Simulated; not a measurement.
**C₆H₁₄FIn: one molecule under many settings**

How do the results and run time of C₆H₁₄FIn respond when the settings are drawn wide?

Method: the settings change from run to run; program: unnamed code, Gaussian basis.

### 1 The molecule

The geometry comes from an earlier relaxation with PBE0-D4 in a triple-zeta def2 set; it is a stationary point, not always the lowest conformer. In takes a core potential in def2 sets; no spin-orbit term is included.

SMILES `C[CH](C)[In]([F])[CH](C)C`, 22 atoms, charge 0, spin multiplicity 1.

Atoms are counted from 1 here; the program's logs count them from 0.

Bond lengths: C1–C2 1.523 Å, C1–H9 1.098 Å, C1–H10 1.093 Å, C1–H11 1.094 Å, C2–C3 1.523 Å, C2–In4 2.165 Å, C2–H12 1.094 Å, C3–H13 1.094 Å, C3–H14 1.093 Å, C3–H15 1.098 Å, In4–F5 1.995 Å, In4–C6 2.165 Å, C6–C7 1.521 Å, C6–C8 1.522 Å, C6–H16 1.097 Å, C7–H17 1.094 Å, C7–H18 1.097 Å, C7–H19 1.093 Å and more. Angles: C2–C1–H9 110.3°, C2–C1–H10 111.4°, C2–C1–H11 112.6°, H9–C1–H10 107.3°, H9–C1–H11 107.2°, H10–C1–H11 107.8°, C1–C2–C3 111.4°, C1–C2–In4 109.0°, C1–C2–H12 109.6°, C3–C2–In4 109.0°, C3–C2–H12 109.6°, In4–C2–H12 108.1°, C2–C3–H13 112.6°, C2–C3–H14 111.4°, C2–C3–H15 110.3°, H13–C3–H14 107.8°, H13–C3–H15 107.2°, H14–C3–H15 107.2° and more.

### 2 PBEsol/def2-mTZVPP

This run has charge -1, multiplicity 2, restricted open-shell orbitals, density fitting with def2-universal-jkfit, D3(BJ) dispersion, high accuracy.

Input file in.yaml:

```yaml
crystal:
  periodic: [false, false, false]
  atoms:
    - {symbol: C, position_ang: [1.447507, 2.399539, -1.326171]}
    - {symbol: C, position_ang: [1.642277, 1.201714, -0.406508]}
    - {symbol: C, position_ang: [2.746474, 0.284033, -0.913911]}
    - {symbol: In, position_ang: [-0.209435, 0.084449, -0.301231]}
    - {symbol: F, position_ang: [-0.525653, -0.453354, -2.196016]}
    - {symbol: C, position_ang: [-1.880767, -0.738454, 0.801798]}
    - {symbol: C, position_ang: [-1.687631, -0.744373, 2.310098]}
    - {symbol: C, position_ang: [-2.217682, -2.117745, 0.252745]}
    - {symbol: H, position_ang: [2.391383, 2.947310, -1.443931]}
    - {symbol: H, position_ang: [1.126210, 2.088342, -2.323804]}
    - {symbol: H, position_ang: [0.708392, 3.108816, -0.943038]}
    - {symbol: H, position_ang: [1.887174, 1.548074, 0.601432]}
    - {symbol: H, position_ang: [2.952001, -0.545115, -0.230939]}
    - {symbol: H, position_ang: [2.495451, -0.140681, -1.889641]}
    - {symbol: H, position_ang: [3.682692, 0.844257, -1.034143]}
    - {symbol: H, position_ang: [-2.699686, -0.053813, 0.550588]}
    - {symbol: H, position_ang: [-0.854729, -1.387197, 2.610711]}
    - {symbol: H, position_ang: [-2.583137, -1.131879, 2.812116]}
    - {symbol: H, position_ang: [-1.494569, 0.253294, 2.712802]}
    - {symbol: H, position_ang: [-1.435931, -2.846969, 0.487475]}
    - {symbol: H, position_ang: [-2.343924, -2.107681, -0.831479]}
    - {symbol: H, position_ang: [-3.146395, -2.492557, 0.701055]}
basis:
  gaussian: {orbitals: def2-mTZVPP, fitting: {mean_field: def2-universal-jkfit}}
total_charge: -1
magnetization: {spin_polarized: false, initial_magnetization: 1}
hamiltonian: {xc: {name: PBEsol}, dispersion: d3bj}
accuracy: high
output: {forces: true}
```

Run with:

```
> dft run in.yaml --threads 4 --pin off --events-out ev --progress --plain --max-ram 46080MiB --backend cpu
```

Output, cut to the lines that bear on the results:

```text
Functional definition: PBEsol
  name "PBEsol"
  cite "Perdew et al., Phys. Rev. Lett. 100, 136406 (2008) doi:10.1103/PhysRevLett.100.136406"
  cite "Perdew, Burke & Ernzerhof, Phys. Rev. Lett. 77, 3865 (1996) doi:10.1103/PhysRevLett.77.3865"
  parent pbesol
[...]
997 factors; integrals over basis functions are off by at most 1.6e0 eV
[...]
mean field -14290.53460599 eV, -525.1674602979 hartree, gradient 3.7e-8 eV, S^2 0.750000; 6 other end points of the search recorded, 0 dependent functions left out
[...]
reference -14290.53461372 eV, -525.1674605820 hartree; 41, 40 occupied and 203, 204 virtual orbitals, 997 factors
Total energy: -14290.75254930 eV, -525.1754695669 hartree
Atom 0 at     1.447507     2.399539    -1.326171 Å, force     0.210851    -0.122677     0.236418 eV/Å
Atom 1 at     1.642277     1.201714    -0.406508 Å, force    -0.129453    -0.119790    -0.294745 eV/Å
Atom 2 at     2.746474     0.284033    -0.913911 Å, force    -0.050496     0.298300     0.154817 eV/Å
Atom 3 at    -0.209435     0.084449    -0.301231 Å, force     0.155659     0.201872     1.111703 eV/Å
Atom 4 at    -0.525653    -0.453354    -2.196016 Å, force    -0.181380    -0.311288    -1.132857 eV/Å
Atom 5 at    -1.880767    -0.738454     0.801798 Å, force     0.006668    -0.193702     0.093147 eV/Å
Atom 6 at    -1.687631    -0.744373     2.310098 Å, force    -0.112101    -0.081441    -0.385681 eV/Å
Atom 7 at    -2.217682    -2.117745     0.252745 Å, force     0.005932     0.313662     0.290073 eV/Å
Atom 8 at     2.391383     2.947310    -1.443931 Å, force     0.492389     0.271687    -0.118207 eV/Å
Atom 9 at     1.126210     2.088342    -2.323804 Å, force    -0.180032    -0.138325    -0.322796 eV/Å
Atom 10 at     0.708392     3.108816    -0.943038 Å, force    -0.269575     0.092978     0.108084 eV/Å
Atom 11 at     1.887174     1.548074     0.601432 Å, force     0.055269     0.106718     0.362716 eV/Å
Atom 12 at     2.952001    -0.545115    -0.230939 Å, force    -0.064575    -0.241999     0.171179 eV/Å
Atom 13 at     2.495451    -0.140681    -1.889641 Å, force    -0.149010    -0.188663    -0.310088 eV/Å
Atom 14 at     3.682692     0.844257    -1.034143 Å, force     0.474452     0.279683    -0.119276 eV/Å
Atom 15 at    -2.699686    -0.053813     0.550588 Å, force    -0.232554     0.162614    -0.028827 eV/Å
Atom 16 at    -0.854729    -1.387197     2.610711 Å, force     0.356689    -0.222752     0.017278 eV/Å
Atom 17 at    -2.583137    -1.131879     2.812116 Å, force    -0.400266    -0.162600     0.240321 eV/Å
Atom 18 at    -1.494569     0.253294     2.712802 Å, force     0.080505     0.374455     0.083099 eV/Å
Atom 19 at    -1.435931    -2.846969     0.487475 Å, force     0.379623    -0.183271     0.042272 eV/Å
Atom 20 at    -2.343924    -2.107681    -0.831479 Å, force     0.019372     0.041433    -0.388688 eV/Å
Atom 21 at    -3.146395    -2.492557     0.701055 Å, force    -0.467966    -0.176893     0.190058 eV/Å
Dipole moment:     0.135919     0.148941     0.556589 e Å
```

Run time: 27 s. Hardware: 4 threads of AMD EPYC 7R13, shared host.

Largest force 1.189 eV/Å.

### 3 B97M-V/def2-TZVP

Set apart from the defaults: charge +1, multiplicity 2, finite nuclei, the search for lower states set to off.

in.yaml: that of step 2 with these lines changed.

```diff
@@ -26,7 +26,7 @@
 basis:
-  gaussian: {orbitals: def2-mTZVPP, fitting: {mean_field: def2-universal-jkfit}}
-total_charge: -1
-magnetization: {spin_polarized: false, initial_magnetization: 1}
-hamiltonian: {xc: {name: PBEsol}, dispersion: d3bj}
-accuracy: high
+  gaussian: {orbitals: def2-TZVP, nuclear_model: gaussian}
+total_charge: 1
+magnetization: {spin_polarized: true, initial_magnetization: 1}
+hamiltonian: {xc: {name: B97M-V}}
+scf: {lower_state_search: off}
 output: {forces: true}
```

Run with:

```
> dft run in.yaml --threads 4 --pin off --events-out ev --progress --plain --max-ram 46080MiB --backend cuda --devices 0, --max-vram 37GiB
```

Output, cut to the lines that bear on the results:

```text
Functional definition: B97M-V
  name "B97M-V"
  cite "Mardirossian & Head-Gordon, J. Chem. Phys. 142, 074111 (2015) doi:10.1063/1.4907719"
  cite "Becke, J. Chem. Phys. 107, 8554 (1997) doi:10.1063/1.475007"
  cite "Vydrov & Van Voorhis, J. Chem. Phys. 133, 244103 (2010) doi:10.1063/1.3521275"
  # Of w^i u^j: cxij and so on, Table III.
[...]
  gx(w, u) = cx00 + cx01*u + cx02*u^2 + (cx10 + cx11*u)*w
  gss(w, u) = css00 + css02*u^2 + css10*w + (css32*w^3 + css42*w^4)*u^2
  gos(w, u) = cos00 + cos01*u + cos03*u^3 + cos10*w + cos32*w^3*u^2
[...]
      + integral(e_c_pw_mod_opposite_spin*gos(b97_w_opposite, b97_u_opposite)) + vv10(b, c)
[...]
2240 factors; their error is unknown
[...]
mean field -14336.79599063 eV, -526.8675348261 hartree, gradient 1.9e-6 eV, S^2 0.759455; 0 other end points of the search recorded, 0 dependent functions left out
[...]
Atom 14 at     3.682692     0.844257    -1.034143 Å, force    -0.279992     0.127573     0.121153 eV/Å
Atom 15 at    -2.699686    -0.053813     0.550588 Å, force     0.500632     0.364708    -0.352746 eV/Å
Atom 16 at    -0.854729    -1.387197     2.610711 Å, force    -0.228808     0.038486    -0.025896 eV/Å
Atom 17 at    -2.583137    -1.131879     2.812116 Å, force     0.050392     0.053409    -0.278008 eV/Å
Atom 18 at    -1.494569     0.253294     2.712802 Å, force    -0.123910    -0.194274    -0.040572 eV/Å
Atom 19 at    -1.435931    -2.846969     0.487475 Å, force    -0.217251     0.075593     0.023761 eV/Å
Atom 20 at    -2.343924    -2.107681    -0.831479 Å, force    -0.084830    -0.046856     0.201036 eV/Å
Atom 21 at    -3.146395    -2.492557     0.701055 Å, force     0.099316     0.316713     0.069250 eV/Å
Dipole moment:     0.183971     0.260798     0.916525 e Å
Checks for a lower state left out: stability, starts, cluster_reference, orbital_swaps, neighbouring_geometries, increment
```

Run time: 4.8 s. Hardware: 1 × H100 (card shared with other runs) with 4 threads of AMD EPYC 7R13, shared host.

Largest force 3.413 eV/Å, ⟨S²⟩ 0.759.

### 4 B3LYP/def2-TZVPP

Options: D3(BJ) dispersion.

in.yaml: that of step 3 with these lines changed.

```diff
@@ -26,7 +26,4 @@
 basis:
-  gaussian: {orbitals: def2-TZVP, nuclear_model: gaussian}
-total_charge: 1
-magnetization: {spin_polarized: true, initial_magnetization: 1}
-hamiltonian: {xc: {name: B97M-V}}
-scf: {lower_state_search: off}
+  gaussian: {orbitals: def2-TZVPP}
+hamiltonian: {xc: {name: B3LYP}, dispersion: d3bj}
 output: {forces: true}
```

Same command.

Output, cut to the lines that bear on the results:

```text
Functional definition: B3LYP
  name "B3LYP"
  cite "Stephens, Devlin, Chabalowski & Frisch, J. Phys. Chem. 98, 11623 (1994) doi:10.1021/j100096a001"
  cite "Becke, Phys. Rev. A 38, 3098 (1988) doi:10.1103/PhysRevA.38.3098"
  cite "Lee, Yang & Parr, Phys. Rev. B 37, 785 (1988) doi:10.1103/PhysRevB.37.785"
  cite "Vosko, Wilk & Nusair, Can. J. Phys. 58, 1200 (1980) doi:10.1139/p80-159"
[...]
2527 factors; their error is unknown
[...]
mean field -14348.17028670 eV, -527.2855324970 hartree, gradient 1.4e-5 eV, S^2 0.000000; 0 other end points of the search recorded, 0 dependent functions left out
[...]
reference -14348.17071388 eV, -527.2855481958 hartree; 40, 40 occupied and 423, 423 virtual orbitals, 2527 factors
Total energy: -14349.06502197 eV, -527.3184134120 hartree
Atom 0 at     1.447507     2.399539    -1.326171 Å, force    -0.027589     0.190218    -0.139378 eV/Å
[...]
Atom 12 at     2.952001    -0.545115    -0.230939 Å, force    -0.011944     0.041173    -0.037418 eV/Å
Atom 13 at     2.495451    -0.140681    -1.889641 Å, force     0.019075     0.024201     0.060568 eV/Å
Atom 14 at     3.682692     0.844257    -1.034143 Å, force    -0.041408    -0.032040     0.005368 eV/Å
Atom 15 at    -2.699686    -0.053813     0.550588 Å, force     0.061654    -0.048785     0.019022 eV/Å
Atom 16 at    -0.854729    -1.387197     2.610711 Å, force    -0.040873     0.035561    -0.016071 eV/Å
Atom 17 at    -2.583137    -1.131879     2.812116 Å, force     0.044397     0.019853    -0.020820 eV/Å
Atom 18 at    -1.494569     0.253294     2.712802 Å, force    -0.008667    -0.053194    -0.019519 eV/Å
Atom 19 at    -1.435931    -2.846969     0.487475 Å, force    -0.038840     0.037471    -0.014151 eV/Å
Atom 20 at    -2.343924    -2.107681    -0.831479 Å, force     0.002667    -0.007920     0.072077 eV/Å
Atom 21 at    -3.146395    -2.492557     0.701055 Å, force     0.045023     0.013243    -0.023507 eV/Å
Dipole moment:     0.113161     0.218264     0.712389 e Å
```

Wall time 4 s (1 × H100 (card shared with other runs) with 4 threads of AMD EPYC 7R13, shared host).

Largest force 0.285 eV/Å, dipole 3.62 D.

### 5 RPA/def2-TZVPD

Options: relativity set to scalar, high accuracy.

in.yaml: that of step 4 with these lines changed.

```diff
@@ -26,4 +26,5 @@
 basis:
-  gaussian: {orbitals: def2-TZVPP}
-hamiltonian: {xc: {name: B3LYP}, dispersion: d3bj}
-output: {forces: true}
+  gaussian: {orbitals: def2-TZVPD}
+hamiltonian: {xc: {name: HSE06}, pseudopotentials: {relativity: scalar}}
+correlation: {method: rpa}
+accuracy: high
```

The command is unchanged.

Output, cut to the lines that bear on the results:

```text
Functional definition: HSE06
  name "HSE06"
  cite "Heyd, Scuseria & Ernzerhof, J. Chem. Phys. 118, 8207 (2003) doi:10.1063/1.1564060"
  cite "Krukau, Vydrov, Izmaylov & Scuseria, J. Chem. Phys. 125, 224106 (2006) doi:10.1063/1.2404663"
  cite "Heyd & Scuseria, J. Chem. Phys. 120, 7274 (2004) doi:10.1063/1.1668634"
  cite "Ernzerhof & Perdew, J. Chem. Phys. 109, 3313 (1998) doi:10.1063/1.476928"
  cite "Perdew, Burke & Ernzerhof, Phys. Rev. Lett. 77, 3865 (1996) doi:10.1103/PhysRevLett.77.3865"
  parent pbe
[...]
  # The whole range is PBE's own exchange, as in plane waves. The composition of these papers is wPBEh.
[...]
7576 factors; integrals over basis functions are off by at most 4.2e-8 eV
225 factors; integrals over basis functions are off by at most 1.6e-9 eV
[...]
mean field -14339.16709545 eV, -526.9546713212 hartree, gradient 2.9e-8 eV, S^2 0.000000; 0 other end points of the search recorded, 0 dependent functions left out
11 core orbitals not correlated: weight in the atoms' cores, before any rotation towards them, 1.000 or more for the frozen orbitals, at most 0.000 for the correlated occupied ones
reference -14265.93648727 eV, -524.2634961082 hartree; 29, 29 occupied and 404, 404 virtual orbitals, 7576 factors
Total energy: -14330.07680409 eV, -526.6206092755 hartree
Relativity: scalar
```

It took 20 s on 1 × H100 (card shared with other runs) with 4 threads of AMD EPYC 7R13, shared host; peak host memory 6.4 GiB.

### 6 CAM-B3LYP/x2c-TZVPPall

Set apart from the defaults: atoms shaken by 0.15 Å, the search for lower states set to full.

Input file in.yaml:

```yaml
crystal:
  periodic: [false, false, false]
  atoms:
    - {symbol: C, position_ang: [1.633910, 2.310439, -1.464102]}
    - {symbol: C, position_ang: [1.359920, 1.030892, -0.420795]}
    - {symbol: C, position_ang: [2.763832, 0.331409, -0.940003]}
    - {symbol: In, position_ang: [-0.257054, -0.097865, -0.491918]}
    - {symbol: F, position_ang: [-0.369336, -0.404256, -2.092904]}
    - {symbol: C, position_ang: [-1.930018, -0.879243, 0.817364]}
    - {symbol: C, position_ang: [-1.573185, -0.709350, 2.312755]}
    - {symbol: C, position_ang: [-2.489356, -2.140211, 0.239123]}
    - {symbol: H, position_ang: [2.586443, 3.067600, -1.512016]}
    - {symbol: H, position_ang: [1.306512, 2.041326, -2.135825]}
    - {symbol: H, position_ang: [0.661906, 3.263201, -1.002656]}
    - {symbol: H, position_ang: [1.787355, 1.366004, 0.760435]}
    - {symbol: H, position_ang: [2.470965, -0.708742, -0.396027]}
    - {symbol: H, position_ang: [2.324890, -0.121257, -1.827401]}
    - {symbol: H, position_ang: [3.630669, 0.810358, -1.030477]}
    - {symbol: H, position_ang: [-2.652582, -0.035850, 0.571308]}
    - {symbol: H, position_ang: [-0.839989, -1.546475, 2.652548]}
    - {symbol: H, position_ang: [-2.685579, -1.433687, 2.764851]}
    - {symbol: H, position_ang: [-1.403046, 0.306699, 2.741860]}
    - {symbol: H, position_ang: [-1.336628, -3.049789, 0.354937]}
    - {symbol: H, position_ang: [-2.450016, -2.452058, -0.736296]}
    - {symbol: H, position_ang: [-3.139251, -2.602163, 0.403934]}
basis:
  gaussian: {orbitals: x2c-TZVPPall}
hamiltonian: {xc: {name: CAM-B3LYP}}
scf: {lower_state_search: full}
output: {forces: true}
```

Launched as before.

Output, cut to the lines that bear on the results:

```text
Functional definition: CAM-B3LYP
  name "CAM-B3LYP"
  cite "Yanai, Tew & Handy, Chem. Phys. Lett. 393, 51 (2004) doi:10.1016/j.cplett.2004.06.011"
  cite "Iikura, Tsuneda, Yanai & Hirao, J. Chem. Phys. 115, 3540 (2001) doi:10.1063/1.1383587"
  cite "Becke, Phys. Rev. A 38, 3098 (1988) doi:10.1103/PhysRevA.38.3098"
  cite "Lee, Yang & Parr, Phys. Rev. B 37, 785 (1988) doi:10.1103/PhysRevB.37.785"
  cite "Vosko, Wilk & Nusair, Can. J. Phys. 58, 1200 (1980) doi:10.1139/p80-159"
[...]
  # Exact exchange under (alpha + beta erf(omega r))/r, Becke's under what is left of 1/r.
[...]
2717 factors; their error is unknown
648 factors; integrals over basis functions are off by at most 1.1e-5 eV
[...]
mean field -169196.97965516 eV, -6217.8743164951 hartree, gradient 5.0e-5 eV, S^2 0.000000; 0 other end points of the search recorded, 0 dependent functions left out
[...]
Atom 12 at     2.470965    -0.708742    -0.396027 Å, force     3.013112     1.764422    -0.223998 eV/Å
Atom 13 at     2.324890    -0.121257    -1.827401 Å, force     1.206043     0.699710    -1.266500 eV/Å
Atom 14 at     3.630669     0.810358    -1.030477 Å, force     3.342419     1.653642     0.314123 eV/Å
Atom 15 at    -2.652582    -0.035850     0.571308 Å, force     0.508031    -0.837264     0.431621 eV/Å
Atom 16 at    -0.839989    -1.546475     2.652548 Å, force    -0.663052     2.004481    -0.593346 eV/Å
Atom 17 at    -2.685579    -1.433687     2.764851 Å, force     2.987549     2.868150    -0.293770 eV/Å
Atom 18 at    -1.403046     0.306699     2.741860 Å, force    -0.385093    -1.106279    -0.497207 eV/Å
Atom 19 at    -1.336628    -3.049789     0.354937 Å, force    -3.354214     1.889312     0.435826 eV/Å
Atom 20 at    -2.450016    -2.452058    -0.736296 Å, force     0.589083     1.371553    -3.553274 eV/Å
Atom 21 at    -3.139251    -2.602163     0.403934 Å, force   -17.643843   -11.322094     6.935196 eV/Å
Dipole moment:    -0.053336    -0.003786     0.213014 e Å
```

Run time: 5.5 s. Hardware: 1 × H100 (card shared with other runs) with 4 threads of AMD EPYC 7R13, shared host; peak host memory 1.4 GiB.

Largest force 28.035 eV/Å, dipole 1.05 D.

### 7 r2SCANh/def2-TZVPD

Input file in.yaml:

```yaml
crystal:
  periodic: [false, false, false]
  atoms:
    - {symbol: C, position_ang: [1.447507, 2.399539, -1.326171]}
    - {symbol: C, position_ang: [1.642277, 1.201714, -0.406508]}
    - {symbol: C, position_ang: [2.746474, 0.284033, -0.913911]}
    - {symbol: In, position_ang: [-0.209435, 0.084449, -0.301231]}
    - {symbol: F, position_ang: [-0.525653, -0.453354, -2.196016]}
    - {symbol: C, position_ang: [-1.880767, -0.738454, 0.801798]}
    - {symbol: C, position_ang: [-1.687631, -0.744373, 2.310098]}
    - {symbol: C, position_ang: [-2.217682, -2.117745, 0.252745]}
    - {symbol: H, position_ang: [2.391383, 2.947310, -1.443931]}
    - {symbol: H, position_ang: [1.126210, 2.088342, -2.323804]}
    - {symbol: H, position_ang: [0.708392, 3.108816, -0.943038]}
    - {symbol: H, position_ang: [1.887174, 1.548074, 0.601432]}
    - {symbol: H, position_ang: [2.952001, -0.545115, -0.230939]}
    - {symbol: H, position_ang: [2.495451, -0.140681, -1.889641]}
    - {symbol: H, position_ang: [3.682692, 0.844257, -1.034143]}
    - {symbol: H, position_ang: [-2.699686, -0.053813, 0.550588]}
    - {symbol: H, position_ang: [-0.854729, -1.387197, 2.610711]}
    - {symbol: H, position_ang: [-2.583137, -1.131879, 2.812116]}
    - {symbol: H, position_ang: [-1.494569, 0.253294, 2.712802]}
    - {symbol: H, position_ang: [-1.435931, -2.846969, 0.487475]}
    - {symbol: H, position_ang: [-2.343924, -2.107681, -0.831479]}
    - {symbol: H, position_ang: [-3.146395, -2.492557, 0.701055]}
basis:
  gaussian: {orbitals: def2-TZVPD}
hamiltonian: {xc: {name: r2SCANh}}
output: {forces: true}
```

Same command.

Output, cut to the lines that bear on the results:

```text
Functional definition: r2SCANh
  name "r2SCANh"
  cite "Bursch, Neugebauer, Ehlert & Grimme, J. Chem. Phys. 156, 134105 (2022) doi:10.1063/5.0086040"
  cite "Furness, Kaplan, Ning, Perdew & Sun, J. Phys. Chem. Lett. 11, 8208 (2020) doi:10.1021/acs.jpclett.0c02405"
  cite "Furness, Kaplan, Ning, Perdew & Sun, J. Phys. Chem. Lett. 11, 9248 (2020) doi:10.1021/acs.jpclett.0c03077"
  parent r2scan
[...]
2386 factors; their error is unknown
[...]
mean field -14341.83781347 eV, -527.0528183982 hartree, gradient 4.8e-5 eV, S^2 0.000000; 0 other end points of the search recorded, 0 dependent functions left out
[...]
reference -14341.83783454 eV, -527.0528191723 hartree; 40, 40 occupied and 404, 404 virtual orbitals, 2386 factors
Total energy: -14341.83783454 eV, -527.0528191723 hartree
Atom 0 at     1.447507     2.399539    -1.326171 Å, force    -0.035019     0.070931    -0.062393 eV/Å
[...]
Atom 12 at     2.952001    -0.545115    -0.230939 Å, force    -0.011351     0.040008    -0.034090 eV/Å
Atom 13 at     2.495451    -0.140681    -1.889641 Å, force     0.006642     0.024852     0.041572 eV/Å
Atom 14 at     3.682692     0.844257    -1.034143 Å, force    -0.041720    -0.019508     0.005412 eV/Å
Atom 15 at    -2.699686    -0.053813     0.550588 Å, force     0.023311    -0.017798     0.003623 eV/Å
Atom 16 at    -0.854729    -1.387197     2.610711 Å, force    -0.041824     0.028545    -0.020372 eV/Å
Atom 17 at    -2.583137    -1.131879     2.812116 Å, force     0.035424     0.013704    -0.027429 eV/Å
Atom 18 at    -1.494569     0.253294     2.712802 Å, force    -0.009676    -0.051249    -0.020600 eV/Å
Atom 19 at    -1.435931    -2.846969     0.487475 Å, force    -0.033869     0.038252    -0.007421 eV/Å
Atom 20 at    -2.343924    -2.107681    -0.831479 Å, force     0.004043     0.000104     0.052945 eV/Å
Atom 21 at    -3.146395    -2.492557     0.701055 Å, force     0.040456     0.018094    -0.014524 eV/Å
Dipole moment:     0.117003     0.219004     0.716882 e Å
```

Wall time 3.5 s (1 × H100 (card shared with other runs) with 4 threads of AMD EPYC 7R13, shared host).

Largest force 0.107 eV/Å, dipole 3.64 D.

(Continued in part 2 of 2.)
